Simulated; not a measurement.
**MnS (F-43m): scan of the energy under strain in Python**

Wanted for MnS (F-43m): a scan of the energy under strain.

Program: an electronic-structure code through its Python package. Level of theory: DFT PBEsol, plane waves, PAW. These are calculated values, not measurements.

## 1. The structure

It takes space group F-43m (No. 216, cubic). The conventional cell has a = 5.600 Å, b = 5.600 Å, c = 5.600 Å, α = 90.00°, β = 90.00°, γ = 90.00°. Mn (site symmetry -43m) has 4 S at 2.42 Å as nearest neighbours. S (site symmetry -43m) has 4 Mn at 2.42 Å as nearest neighbours.

The script holds or builds the structure itself.

## 2. The script

File strain_mns.py:

```python
'''Energy of MnS under biaxial strain, ions carried with the cell.'''

import logging
import sys
import warnings

import dft as az
import matplotlib.pyplot as plt
import numpy as np

logging.basicConfig(stream=sys.stdout, format='%(levelname)s:%(name)s:%(message)s')
log = logging.getLogger('mns')
log.setLevel(logging.INFO)

VECTORS = np.array([
    [0.0, 2.8, 2.8],
    [2.8, 0.0, 2.8],
    [2.8, 2.8, 0.0],
])
SITES = [
    ('Mn', (0.0, 0.0, 0.0), 5.2),
    ('S', (0.25, 0.25, 0.25), 0.0),
]


def crystal_on(cell):
    crystal = az.Crystal(lattice=az.Lattice.of(cell))
    for symbol, position, moment in SITES:
        crystal = crystal.atom(symbol, position, moment=moment or None)
    return crystal

warnings.simplefilter('ignore', az.DeckWarning)

# clamped ions: the fractional positions stay as typed
values = np.linspace(-0.02, 0.02, 5)
energies = []
for d in values:
    strain = np.diag([d, d, 0])
    cell = VECTORS @ (np.eye(3) + strain)
    setup = (
        crystal_on(cell).calculation()
        .functional('PBEsol')
        .pseudopotentials('paw')
        .basis(34 * az.Ry)
        .occupations('fermi_dirac', width=50 * az.meV)
        .spin('collinear')  # two spin channels
        .kpoints(11, 11, 11)  # sampling of the Brillouin zone
    )
    summary = setup.run().report
    energies.append(summary['free_energy_ev'] / len(SITES))
    log.info(f'd = {d:+.4f}  F = {energies[-1]:.5f} eV/atom')
energies = np.array(energies)

for value, e in zip(values, energies):
    log.info(f'strain {value:7.3f}   E - Emin = {1000 * (e - energies.min()):9.3f} meV/atom')
plt.figure(figsize=(4.5, 3))
plt.plot(values, 1000 * (energies - energies.min()), 'o-')
plt.xlabel('strain')
plt.ylabel('meV/atom')
plt.tight_layout()
plt.savefig('strain.png', dpi=100)
curvature = 2 * np.polyfit(values, energies, 3)[1]
volume = abs(np.linalg.det(VECTORS)) / len(SITES)
log.info(f'd2E/dd2 over the volume: {curvature / volume * 160.21766:.1f} GPa')
```

## 3. The input behind the calls

The engine receives this input (first run):

```yaml
crystal:
  lattice:
    - [0.0, 2.7439999999999998, 2.8]
    - [2.7439999999999998, 0.0, 2.8]
    - [2.7439999999999998, 2.7439999999999998, 0.0]
  atoms:
    - { symbol: Mn, position: [0.0, 0.0, 0.0], spin: 5.2 }
    - { symbol: S, position: [0.25, 0.25, 0.25] }
basis:
  ecutwfc: 462.593566181796
kpoints:
  mp_grid:
    grid: [11, 11, 11]
hamiltonian:
  xc: pbesol
  pseudopotentials:
    kind: paw
magnetization:
  spin_polarized: true
scf:
  occupations:
    method: fermi_dirac
    width: 0.05
```

## 4. Launch

Launch:

```sh
python strain_mns.py
```

Output:

```text
INFO:mns:d = -0.0200  F = -2377.16452 eV/atom
INFO:mns:d = -0.0100  F = -2377.16131 eV/atom
INFO:mns:d = +0.0000  F = -2377.15628 eV/atom
INFO:mns:d = +0.0100  F = -2377.14910 eV/atom
INFO:mns:d = +0.0200  F = -2377.13942 eV/atom
INFO:mns:strain  -0.020   E - Emin =     0.000 meV/atom
INFO:mns:strain  -0.010   E - Emin =     3.206 meV/atom
INFO:mns:strain   0.000   E - Emin =     8.232 meV/atom
INFO:mns:strain   0.010   E - Emin =    15.415 meV/atom
INFO:mns:strain   0.020   E - Emin =    25.096 meV/atom
INFO:mns:d2E/dd2 over the volume: 157.5 GPa
```

Run time: 1.9 min. Hardware: 1 thread of Arm Neoverse V1, shared host; peak memory 0.62 GiB.

## 5. Inputs of later runs

The engine's inputs for some of the other runs:

Run 2, against run 1:

```diff
@@ -3,3 +3,3 @@
-    - [0.0, 2.7439999999999998, 2.8]
-    - [2.7439999999999998, 0.0, 2.8]
-    - [2.7439999999999998, 2.7439999999999998, 0.0]
+    - [0.0, 2.772, 2.8]
+    - [2.772, 0.0, 2.8]
+    - [2.772, 2.772, 0.0]
```

Run 3, against run 1:

```diff
@@ -3,3 +3,3 @@
-    - [0.0, 2.7439999999999998, 2.8]
-    - [2.7439999999999998, 0.0, 2.8]
-    - [2.7439999999999998, 2.7439999999999998, 0.0]
+    - [0.0, 2.8, 2.8]
+    - [2.8, 0.0, 2.8]
+    - [2.8, 2.8, 0.0]
```

Run 4, against run 1:

```diff
@@ -3,3 +3,3 @@
-    - [0.0, 2.7439999999999998, 2.8]
-    - [2.7439999999999998, 0.0, 2.8]
-    - [2.7439999999999998, 2.7439999999999998, 0.0]
+    - [0.0, 2.828, 2.8]
+    - [2.828, 0.0, 2.8]
+    - [2.828, 2.828, 0.0]
```

Lines on the test bed's own set-up are left out of the output.

## 6. What each run gave

From the records of these 5 runs:

```tsv
run	strain	energy from run 1 (meV/atom)	moment (μB/cell)	SCF cycles	CPU time (s)
1	-0.020	0.00	4.74	12	25
2	-0.010	3.21	4.83	12	25
3	0.000	8.23	4.89	12	11
4	0.010	15.42	4.93	12	25
5	0.020	25.10	4.96	12	25
```

Energies are free energies F = E - TS of the smeared occupations. 

## 7. Outcome

```
                  quantity           value
curvature under the strain       157.5 GPa
             runs compared               5
           range of energy  25.10 meV/atom
      lowest point, strain          -0.020
```

**Reading.** Against the unstrained cell the energy per atom changes by -8.23 meV at one end of the scan and +16.86 meV at the other, and its second derivative over the volume is 157.5 GPa. The minimum lies outside the range, as the cell stands under stress. Caveats:
- The magnetic order follows from the starting moments and needn't be the lowest.
- The curvature belongs to this strain pattern and to the cell's stress; it equals a single elastic constant only for simple patterns.
- In a metal a curvature from energy changes of a few meV or less hangs on mesh and smearing, in size and even in sign.
- With one magnetic atom the cell can hold only ferromagnetic order.
- Without a Hubbard U or exact exchange, semilocal functionals often make such 3d compounds metallic or too weakly gapped.
- The ions keep their fractional positions (clamped ions).
